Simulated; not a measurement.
Debugging a scan of one input key of Sc₃Te, space group P6_3/mmc (unnamed code through its Python package).

Script `sc3te.py`:
```python
'''Keys set on an Input object, for Sc3Te.'''

import dft as az

xtal = (
    az.Lattice.from_parameters(6.3617, 6.3617, 5.104363, alpha=90.0, beta=90.0, gamma=120.0)
    .atom('Sc', (0.334293, 0.167147, 0.75))
    .atom('Sc', (0.832854, 0.167147, 0.75))
    .atom('Sc', (0.832854, 0.665707, 0.75))
    .atom('Sc', (0.665707, 0.832854, 0.25))
    .atom('Sc', (0.167147, 0.832854, 0.25))
    .atom('Sc', (0.167147, 0.334293, 0.25))
    .atom('Te', (2 / 3, 1 / 3, 0.25))
    .atom('Te', (1 / 3, 2 / 3, 0.75))
)

job = (
    xtal.calculation()
    .kpoints(4, 4, 4)
    .occupations('fermi_dirac')
    .basis(550)
    .functional(az.Functional.PBE)
    .band_table()
)
typed = job.input()
row = []
for value in [4, 6, 9]:
    edited = typed.set(az.key.basis.ecutrho_ratio, value)
    data = az.Session.from_dict(edited).plan().execute().report
    rows.append((value, data['free_energy_ev'], data['n_iterations'], len(data['eigenvalues_ev'][0]) if 'eigenvalues_ev' in data else 0))
lines = [','.join(['density ratio', 'F eV', 'iterations', 'bands listed'])] + [','.join(f'{v:.4f}' if isinstance(v, float) else str(v) for v in row) for row in rows]
print('\n'.join(lines))
with open('edit.csv', 'w') as handle:
    handle.write('\n'.join(lines) + '\n')
```

Running `python sc3te.py` prints:
```text
DeckWarning: the atoms were moved onto the symmetric positions of the space group found under crystal.symmetry.tolerance 1.0e-5 (fractional; no operation is sought that the atoms, as they stand in a round, miss by more than twice it, and no atom is moved by as much as it), and the run uses the moved positions. Before a round's move an operation carried an atom to 5.51e-6 Å from where it should land, the largest such distance. Atom 0 (counting from 0) moved farthest, by 3.18e-6 Å; the longest move in fractions of the cell, of whichever atom, is 0.07 of the tolerance, in 1 round. To run the atoms as typed, lower crystal.symmetry.tolerance until the operations that they miss are no longer found, or set crystal.symmetry.detect: false (a key that needs symmetry detection or time reversal refuses this as the deck is read). The positions used, in the order of the run's atom list: position: [0.3342929999999999, 0.16714649999999998, 0.75]; position: [0.8328535, 0.16714649999999998, 0.75]; position: [0.8328535, 0.665707, 0.75]; position: [0.665707, 0.8328535, 0.25]; position: [0.16714649999999998, 0.8328535, 0.25]; position: [0.16714649999999998, 0.3342929999999999, 0.25]; position: [...]
Traceback (most recent call last):
  File "sc3te.py", line 30, in <module>
    rows.append((value, data['free_energy_ev'], data['n_iterations'], len(data['eigenvalues_ev'][0]) if 'eigenvalues_ev' in data else 0))
    ^^^^
NameError: name 'rows' is not defined. Did you mean: 'row'?
```
(Warnings from the package without file and line, shortened, repeats left out.)

Why does it end like this?

The fault: a variable's name is misspelt. Mended:

```diff
--- before
+++ after
@@ -25,3 +25,3 @@
 typed = job.input()
-row = []
+rows = []
 for value in [4, 6, 9]:
```

With that change:

```console
$ python sc3te.py
DeckWarning: the atoms were moved onto the symmetric positions of the space group found under crystal.symmetry.tolerance 1.0e-5 (fractional; no operation is sought that the atoms, as they stand in a [...]
density ratio,F eV,iterations,bands listed
4,-26778.3097,7,59
6,-26778.3097,7,59
9,-26778.3097,7,59
```
(Warnings from the package without file and line, shortened, repeats left out.)

Total energies depend on the potentials; only differences at equal settings carry meaning. A total without «per atom» is that of the whole cell that was run. The run is spin-unpolarised. The mesh is modest for a metal, so energies can be off by several to tens of meV an atom and pressures by half a GPa or more; differences at equal mesh fare better. This cell is a computed structure, which may not be the phase found in nature. It ran for 24 s on 1 thread of Arm Neoverse V2, with other jobs on the host, peak memory 0.77 GiB.
